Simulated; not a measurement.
# TaRu: further runs on a relaxed guess

The task, for TaRu: compute bands, density of states and charges, tighten the relaxation, compute its phonons and get its elastic tensor.

Program: an electronic-structure code. Level of theory: DFT PBE, scalar-relativistic, plane waves, PAW. These are calculated values, not measurements.

1 further run of the same task is left out (it didn't finish).

### Step 1. The starting structure

It takes space group P4/mmm (No. 123, tetragonal). Conventional cell: a = 3.059 Å, b = 3.059 Å, c = 3.417 Å, α = 90.00°, β = 90.00°, γ = 90.00°. Ta (site symmetry 4/mmm) is surrounded by 8 Ru at 2.76 Å and 4 Ta at 3.06 Å. Around Ru (site symmetry 4/mmm) lie 8 Ta at 2.76 Å and 4 Ru at 3.06 Å.

Coordinates:

```xyz
2
Lattice="3.0592 0.0000 0.0000 0.0000 3.0592 0.0000 0.0000 0.0000 3.4170" Properties=species:S:1:pos:R:3 pbc="T T T"
Ta    0.0000    0.0000    1.7085
Ru    1.5296    1.5296    0.0000
```

At a tolerance of 0.05 Å it has space group P4/mmm (No. 123); it has 15.99 Å³/atom, an uncorrected energy of -0.31 eV/atom over the elements.

### Step 2. Bands, states and charges

File input.yaml:

```yaml
crystal:
  lattice:
    - [3.0591660009, 0.0, 0.0]
    - [0.0, 3.0591660009, 0.0]
    - [0.0, 0.0, 3.4169916625]
  atoms:
    - { symbol: Ta, position: [0.0, 0.0, 0.5] }
    - { symbol: Ru, position: [0.5, 0.5, 0.0] }
basis:
  ecutwfc: 420
kpoints:
  mp_grid: { grid: [18, 18, 16] }
  band_path:
    path:
      - [[0.0, 0.0, 0.0], [0.0, 0.5, 0.0], [0.5, 0.5, 0.0], [0.0, 0.0, 0.0], [0.0, 0.0, 0.5], [0.0, 0.5, 0.5], [0.5, 0.5, 0.5], [0.0, 0.0, 0.5]]
      - [[0.0, 0.5, 0.0], [0.0, 0.5, 0.5]]
      - [[0.5, 0.5, 0.0], [0.5, 0.5, 0.5]]
    npoints: 14
hamiltonian:
  xc: pbe
scf:
  occupations: { method: gaussian, width: 0.1 }
  n_extra_bands: 6
output:
  forces: true
  stress: true
  eigenvalues: true
  populations: true
  dos: { projected: true, de: 0.02, nscf_kmesh: { grid: [22, 22, 20] } }
  bader: true
```

On the command line:

```
$ dft run input.yaml --threads 1 --pin off --max-ram 2560MiB --backend cpu --events-out ev --progress --plain --runs-dir out
```

The log of the run:

```text
Warning: RAYON_NUM_THREADS=1 ignored (pool sized by the plan → 1); use --threads N
scf.n_extra_bands = 6 over 15 filled bands (N_el = 29.0): the run solves 21 bands
Engine: dft, x86_64-unknown-linux-gnu
Pseudopotentials: kind: paw
Pseudopotential: Ta, paw, valence charge 13, recommended cutoff 420 eV (normal), Ta.paw
Pseudopotential: Ru, paw, valence charge 16, recommended cutoff 420 eV (normal), Ru.paw
Functional definition: PBE
  parameter kappa = 0.804
  parameter beta = 0.06672455060314922
  exchange = pbe_x(kappa = kappa, mu = beta*pi^2/3)
  correlation = pbe_c(beta = beta)
Crystal: 2 atoms, lattice volume = 31.978 Å³
Basis set: ecut = 420 eV, 643 PW (Γ), exchange–correlation on 48×48×48 points (8 copies of the dense FFT grid, shifted against one another)
Bands: 21, of which v1, the nominal top of the filled ones, is band 15 counted from 1 (14 counted from 0)
Symmetry: 16 space group operations
Space group: P4/mmm (ITA 123), of the structure as read, at distance tolerance 3.2e-5 Å
k-points: 495 of 5184
Non-local potential: Ta, projectors of the file, l = 0: 3, l = 1: 2, l = 2: 2, l = 3: 1
Non-local potential: Ru, projectors of the file, l = 0: 3, l = 1: 2, l = 2: 2, l = 3: 1
PAW form: soft (Blöchl's): semilocal exchange-correlation on the pseudo side does not see the compensation charge
PAW one-centre angular grid: Ta, 590 points (default); XC on 64 Gauss nodes
PAW one-centre angular grid: Ru, 590 points (default); XC on 64 Gauss nodes
Initial density: superposition of atomic densities (neutral atoms: chi_scale 0, normalization atom), corrected by the library's trained network
Initial wavefunctions: pseudopotential atomic-orbital guess
Functional: x = pbe(κ = 0.804, μ = 0.2195149727645171), c = pbe(β = 0.06672455060314922)
SCF iter   1: F=—  HF=-15811.561338 eV  |F-HF|=—  |Δ(HF+E_count)|=         —  Δρ=3.66e-3  dr2=4.76e-3  ethr=1.77e-3  ⟨swp⟩=5.1  Hψ=48680  notcnv=0  defer=8
preconditioner: auto → none  [metal: Δε(μ)=0.001 eV  Ē_g=7.428 eV  σ=0.100 eV  W_gap=0.00  n_scr=6 (ndim 8)  ℏωp=23.7 eV  f_vac=0.000  D(μ)=2.05/eV (n_scr^D=18)  sad-step TF]
SCF iter   2: F=—  HF=-15811.561176 eV  |F-HF|=—  |Δ(HF+E_count)|=   1.61e-4  Δρ=2.66e-3  dr2=3.56e-3  ethr=1.64e-5  ⟨swp⟩=2.0  Hψ=15894  notcnv=0  defer=8
SCF iter   3: F=—  HF=-15811.560766 eV  |F-HF|=—  |Δ(HF+E_count)|=   4.11e-4  Δρ=5.54e-4  dr2=6.85e-5  ethr=1.23e-5  ⟨swp⟩=1.1  Hψ=9882  notcnv=0  defer=8
SCF iter   4: F=—  HF=-15811.560772 eV  |F-HF|=—  |Δ(HF+E_count)|=   6.84e-6  Δρ=2.55e-4  dr2=2.41e-5  ethr=2.36e-7  ⟨swp⟩=2.0  Hψ=17002  notcnv=0  defer=8
SCF iter   5: F=—  HF=-15811.560771 eV  |F-HF|=—  |Δ(HF+E_count)|=   1.45e-6  Δρ=3.32e-5  dr2=2.64e-7  ethr=8.30e-8  ⟨swp⟩=1.0  Hψ=9812  notcnv=0  defer=8
SCF iter   6: F=-15811.560771 eV  HF=-15811.560771 eV  |F-HF|=1.51e-9  |Δ(HF+E_count)|=   2.92e-8  Δρ=3.43e-6  dr2=2.40e-9  ethr=3.45e-10  ⟨swp⟩=7.2  Hψ=45037  notcnv=0
SCF 1 converged in 6 iterations: F = -15811.560771 eV  dr2 = 2.40e-9
NSCF: frozen V_eff on 129 k-points
NSCF: frozen V_eff on 858 k-points
SCF converged after 6 iterations
Free energy (F): -15811.560771 eV
Harris-Foulkes:  -15811.560771 eV  (|F-HF|=1.51e-9)
Internal energy: -15811.550530 eV  (E = F + TS)
E sigma→0 (E₀):  -15811.555650 eV
Entropy (-TS):   -0.010241 eV (-5.121 meV/atom)
Fermi energy:    21.143645 eV
--- Per-component energies (eV) ---
  E_band       = -179.267459
  E_kinetic    = 879.749244
  E_local      = -1943.264748  (includes V_loc(G=0)·N_el)
  E_nonlocal   = 357.217572
  E_hartree    = 652.526454
  E_xc         = -409.137889
  E_vxc        = -443.406979  (∫ρ·V_xc dr)
  E_paw        = -11857.277522  (= ΣΔE_a)
  E_vpaw       = -334.617155  (= ΣTr[D̂ρ^β])
  E_aug_tail   = -0.000020  (compensation charges beyond the density's cutoff)
  E_ewald      = -3491.363620
  E_smearing   = -0.010241  (= −TS)
  E_closure    = 0.000000  (closes the sum)
  Σ components = -15811.560771   (vs F -15811.560771, Δ=0.00e0)
--- Forces (eV/Å), atoms counted from 1 ---
  atom   1  Ta    -0.00000000    -0.00000000     0.00000000
  atom   2  Ru     0.00000000     0.00000000     0.00000000
  max |Σ_I F_I| component: 4.93e-29 eV/Å
--- Stress (GPa, compression-positive) ---
       -0.013231       0.000000       0.000000
        0.000000      -0.013231       0.000000
        0.000000       0.000000      -0.049652
  P = ⅓ Tr σ = -0.0254 GPa (-0.254 kbar)
--- Band table (eV; the first three rows and the last of 495) ---
  k-point 0: bands = ["-51.7747", "-47.2703", "-21.7755", "-21.7287", "-21.7287", "-13.6951", "-13.5590", "-13.5590", "12.5536", "15.3925", "15.6232", "18.8182", "18.8182", "19.6966", "21.5471", "22.9291", "25.4131", "25.5190", "25.5190", "27.4603", "30.4291"]
  k-point 1: bands = ["-51.7745", "-47.2703", "-21.7766", "-21.7283", "-21.7283", "-13.7021", "-13.5594", "-13.5594", "12.6279", "15.4430", "15.6600", "18.8300", "18.8300", "19.7167", "21.4585", "22.9161", "25.3016", "25.3016", "25.3701", "27.2365", "30.7288"]
  k-point 2: bands = ["-51.7740", "-47.2702", "-21.7799", "-21.7272", "-21.7272", "-13.7220", "-13.5606", "-13.5606", "12.8471", "15.5880", "15.7697", "18.8660", "18.8660", "19.7752", "21.2052", "22.8670", "24.7722", "24.7722", "25.2468", "26.6552", "31.5032"]
  k-point 494: bands = ["-51.7474", "-47.2265", "-21.8589", "-21.8589", "-21.7787", "-13.9556", "-13.9556", "-13.7869", "17.3243", "17.7671", "17.7671", "17.9633", "18.6398", "18.6398", "20.7837", "21.4661", "24.8097", "26.2613", "28.6871", "29.7210", "30.5505"]
--- Löwdin populations: 2 sites ---
  site symbol       q [e]
     0     Ta     12.6723
     1     Ru     16.1086
  spilling = 0.007554 (of n_electrons = 29.000000)
--- Bader charges: 2 sites ---
  site symbol  charge [e]  shift [e]
     0     Ta      1.0963     0.0011
     1     Ru     -1.0963     0.0011
  estimated error of the sums over rays = 6.6e-4 e
```

Run time: 48 s. Hardware: 1 thread of Intel Xeon at 2.70GHz, shared host; peak memory 0.66 GiB.

Site by site:

```csv
atom,Löwdin electrons,Bader charge (e),Bader volume (Å³)
Ta1,12.67,+1.10,14.0
Ru2,16.11,-1.10,18.0
```

The Löwdin counts miss 0.22 of the 29 electrons, which the atomic orbitals do not span, so they are no charges.

From bands.tsv, the levels nearest the Fermi level at the path's corners, in eV from the Fermi level:

| point | band 12 | band 13 | band 14 | band 15 | band 16 | band 17 | band 18 | band 19 |
| --- | --- | --- | --- | --- | --- | --- | --- | --- |
| Γ | -2.33 | -2.33 | -1.45 | 0.40 | 1.78 | 4.27 | 4.38 | 4.38 |
| X | -2.58 | -1.98 | -1.95 | -1.19 | -0.69 | 0.51 | 1.67 | 2.42 |
| M | -4.50 | 0.29 | 1.16 | 1.36 | 1.36 | 2.98 | 4.58 | 4.58 |
| Γ | -2.33 | -2.33 | -1.45 | 0.40 | 1.78 | 4.27 | 4.38 | 4.38 |
| Z | -2.48 | -1.78 | -1.78 | -0.81 | -0.01 | 0.85 | 0.85 | 2.96 |
| R | -3.35 | -0.87 | 0.52 | 0.58 | 0.59 | 1.02 | 4.21 | 4.22 |
| A | -3.18 | -2.50 | -2.50 | -0.36 | 0.32 | 3.67 | 5.12 | 7.54 |
| Z | -2.48 | -1.78 | -1.78 | -0.81 | -0.01 | 0.85 | 0.85 | 2.96 |
| X | -2.58 | -1.98 | -1.95 | -1.19 | -0.69 | 0.51 | 1.67 | 2.42 |
| R | -3.35 | -0.87 | 0.52 | 0.58 | 0.59 | 1.02 | 4.21 | 4.22 |
| M | -4.50 | 0.29 | 1.16 | 1.36 | 1.36 | 2.98 | 4.58 | 4.58 |
| A | -3.18 | -2.50 | -2.50 | -0.36 | 0.32 | 3.67 | 5.12 | 7.54 |

Counts of states by energy window (eV from the Fermi level), total and by projection:

```
from  to  total  Ta 6s  Ta 5d  Ru 5s  Ru 4d
  -8  -7   0.15   0.07   0.00   0.06   0.00
  -7  -6   0.31   0.14   0.02   0.11   0.02
  -6  -5   1.54   0.30   0.43   0.15   0.62
  -5  -4   2.39   0.08   0.81   0.15   1.31
  -4  -3   2.80   0.01   0.80   0.04   1.90
  -3  -2   3.19   0.08   0.82   0.11   2.09
  -2  -1   1.41   0.08   0.36   0.05   0.84
  -1   0   1.17   0.04   0.49   0.04   0.52
   0   1   2.49   0.05   1.35   0.03   0.98
   1   2   2.48   0.02   1.47   0.11   0.77
   2   3   1.17   0.03   0.83   0.06   0.21
   3   4   1.70   0.06   1.23   0.04   0.31
   4   5   1.00   0.07   0.64   0.04   0.19
   5   6   0.71   0.18   0.25   0.06   0.05
```

Below -8 eV lie 16 or so more states.

### Step 3. Tight relaxation for the response runs, on the response runs' mesh and smearing

File input.yaml:

```yaml
crystal:
  lattice:
    - [3.0591660009, 0.0, 0.0]
    - [0.0, 3.0591660009, 0.0]
    - [0.0, 0.0, 3.4169916625]
  atoms:
    - { symbol: Ta, position: [0.0, 0.0, 0.5] }
    - { symbol: Ru, position: [0.5, 0.5, 0.0] }
basis:
  ecutwfc: 420
kpoints:
  mp_grid: { grid: [18, 18, 16] }
hamiltonian:
  xc: pbe
scf:
  occupations: { method: fermi_dirac, width: 0.15 }
output:
  forces: true
  stress: true
  eigenvalues: true
  write_density: true
  write_potential: true
  elf: true
  volumetric_format: npy
relax:
  adjacent_minimum: "off"
  f_tol: 0.001
  max_steps: 60
  cell: { stress_tol: 0.01 }
```

On the command line:

```
$ dft run input.yaml --threads 1 --pin off --max-ram 2560MiB --backend cpu --events-out ev --progress --plain --runs-dir out
```

The log of the run, shortened:

```text
Warning: RAYON_NUM_THREADS=1 ignored (pool sized by the plan → 1); use --threads N
[...]
[... 4 set-up lines as earlier in the session ...]
[...]
Crystal: 2 atoms, lattice volume = 31.978 Å³
[...]
--- Relaxed structure (3 steps of the walk, 2 accepted, 1 SCFs on fresh bases) ---
  F+E_penalty+E_count = -15811.62856607 eV   max|allowed force component| = 1.755e-29 eV/Å   (the final SCF, on the basis selected at the relaxed cell)
  cell:  # Å, volume = 32.0183 Å³
    - [3.061129172361048, 0.0, 0.0]
    - [0.0, 3.061129172361048, 0.0]
    - [0.0, 0.0, 3.4169186905895588]
  atoms:
    - { symbol: Ta, position: [0.0, 3.074025667064709e-38, 0.5] }
    - { symbol: Ru, position: [0.5, 0.5, 0.0] }
```

It took 66 s on 1 thread of Intel Xeon at 2.70GHz, shared host; peak memory 0.58 GiB.

The steps of the relaxation:

```csv
step,energy from step 1 (eV/cell),largest force component (eV/Å),pressure (GPa),volume (Å³)
1,0.0000,0.0000,0.32,31.98
2,0.0002,0.0000,-0.73,32.11
3,0.0000,0.0000,0.00,32.02
4,0.0000,0.0000,0.00,32.02
```

Step 1 is the start. Step 4 repeats the geometry before it on a plane-wave basis chosen anew for that cell, so its energy need not be comparable with the rows above. Step 2 was tried and not accepted.

|  | before | after | change |
| --- | --- | --- | --- |
| a (Å) | 3.059 | 3.061 | +0.1 % |
| b (Å) | 3.059 | 3.061 | +0.1 % |
| c (Å) | 3.417 | 3.417 | 0.0 % |
| volume (Å³/atom) | 15.99 | 16.01 | +0.1 % |
| shortest distance (Å) | 2.756 | 2.758 | 0.0 % |
| space group (0.01 Å) | P4/mmm | P4/mmm | same |

The run keeps the 16 symmetry operations of the start, so it could not have lowered the symmetry.

Density in a lattice plane of the grid's cell (edges 3.06 and 3.42 Å, at 0.000 of the third edge), which holds Ta.

Ten even steps from '0' (0.19 e/Å³) to '9' (4.42 e/Å³):
```
0000000000000000000000
0000000000000000000000
0000000000000000000000
0000000000000000000000
2221000000000000000122
5543210000000000012345
8876421000000000124678
9998632000000000236899
8999752100000001257999
6899853100000001358998
8999752100000001257999
9998632000000000236899
8876421000000000124678
5543210000000000012345
2221000000000000000122
0000000000000000000000
0000000000000000000000
0000000000000000000000
0000000000000000000000
0000000000000000000000
```
Columns run along the first of these edges and rows up along the second, over one cell in 22 and 20 even steps from the bottom left corner. Atoms in the plane (fractional): Ta at (0.00, 0.50).

ELF in the same plane.

Values, 12 rows by 10 columns:
```
0.23 0.27 0.36 0.41 0.41 0.40 0.41 0.41 0.36 0.27
0.10 0.13 0.21 0.35 0.43 0.45 0.43 0.35 0.21 0.13
0.43 0.36 0.23 0.24 0.40 0.48 0.40 0.24 0.23 0.36
0.72 0.72 0.53 0.22 0.30 0.44 0.30 0.22 0.53 0.72
0.31 0.58 0.69 0.30 0.22 0.36 0.22 0.30 0.69 0.58
0.00 0.36 0.71 0.36 0.19 0.32 0.19 0.36 0.71 0.36
0.31 0.58 0.69 0.30 0.22 0.36 0.22 0.30 0.69 0.58
0.72 0.72 0.53 0.22 0.30 0.44 0.30 0.22 0.53 0.72
0.43 0.36 0.23 0.24 0.40 0.48 0.40 0.24 0.23 0.36
0.10 0.13 0.21 0.35 0.43 0.45 0.43 0.35 0.21 0.13
0.23 0.27 0.36 0.41 0.41 0.40 0.41 0.41 0.36 0.27
0.35 0.38 0.42 0.42 0.39 0.37 0.39 0.42 0.42 0.38
```
Columns run along the first of these edges and rows up along the second, over one cell in 10 and 12 even steps from the bottom left corner. Atoms in the plane (fractional): Ta at (0.00, 0.50).

Both are smooth fields of the valence electrons: close to the nuclei they are not physical.

Outside the cores ELF peaks at 0.48 between the atoms, 1.7 Å from Ta.

### Step 4. Changing settings: mp_grid.grid [6, 6, 5], preconditioner resta

File input.yaml:

```yaml
crystal:
  lattice:
    - [3.0611291724, 0.0, 0.0]
    - [0.0, 3.0611291724, 0.0]
    - [0.0, 0.0, 3.4169186906]
  atoms:
    - { symbol: Ta, position: [0.0, 0.0, 0.5] }
    - { symbol: Ru, position: [0.5, 0.5, 0.0] }
basis:
  ecutwfc: 420
kpoints:
  mp_grid: { grid: [6, 6, 5] }
hamiltonian:
  xc: pbe
scf:
  occupations: { method: fermi_dirac, width: 0.15 }
  mixing: { preconditioner: resta }
output:
  forces: true
  eigenvalues: true
  stress: true
```

On the command line:

```
$ dft run input.yaml --threads 1 --pin off --max-ram 2560MiB --backend cpu --events-out ev --progress --plain --runs-dir out
```

The log of the run, shortened:

```text
Warning: RAYON_NUM_THREADS=1 ignored (pool sized by the plan → 1); use --threads N
[...]
[... 4 set-up lines as earlier in the session ...]
[...]
Crystal: 2 atoms, lattice volume = 32.018 Å³
[...]
--- Stress (GPa, compression-positive) ---
        0.206440       0.000000       0.000000
        0.000000       0.206440       0.000000
        0.000000       0.000000       0.876838
  P = ⅓ Tr σ = 0.4299 GPa (4.299 kbar)
--- Band table (eV; the first three rows and the last of 30) ---
  k-point 0: bands = ["-51.8333", "-47.2674", "-21.8313", "-21.7869", "-21.7869", "-13.6996", "-13.5576", "-13.5576", "12.5295", "15.3651", "15.5971", "18.7796", "18.7796", "19.6473", "21.5265", "22.8915", "25.3936", "25.4913", "25.4913"]
[...]
```

Wall time 1.3 s (1 thread of Intel Xeon at 2.70GHz, shared host); peak memory 0.31 GiB.

```csv
run,ending,energy change,pressure (GPa),gap (eV),force (eV/Å),cycles,time
step 3,converged,0,0.0,0.00,0.00,29,66 s
variant,converged,+14.4 meV/atom,0.4,0.00,0.00,7,1.3 s
```

Changing the k-point mesh and mixing moves the energy by +14.4 meV/atom, and the pressure goes from 0.0 to 0.4 GPa. Sampling errors of the energy have no fixed sign. Of the settings changed, the mesh is the one that moves energies this far. These settings are too coarse to quote as the system's properties.

(Part 1 of 3 ends here.)
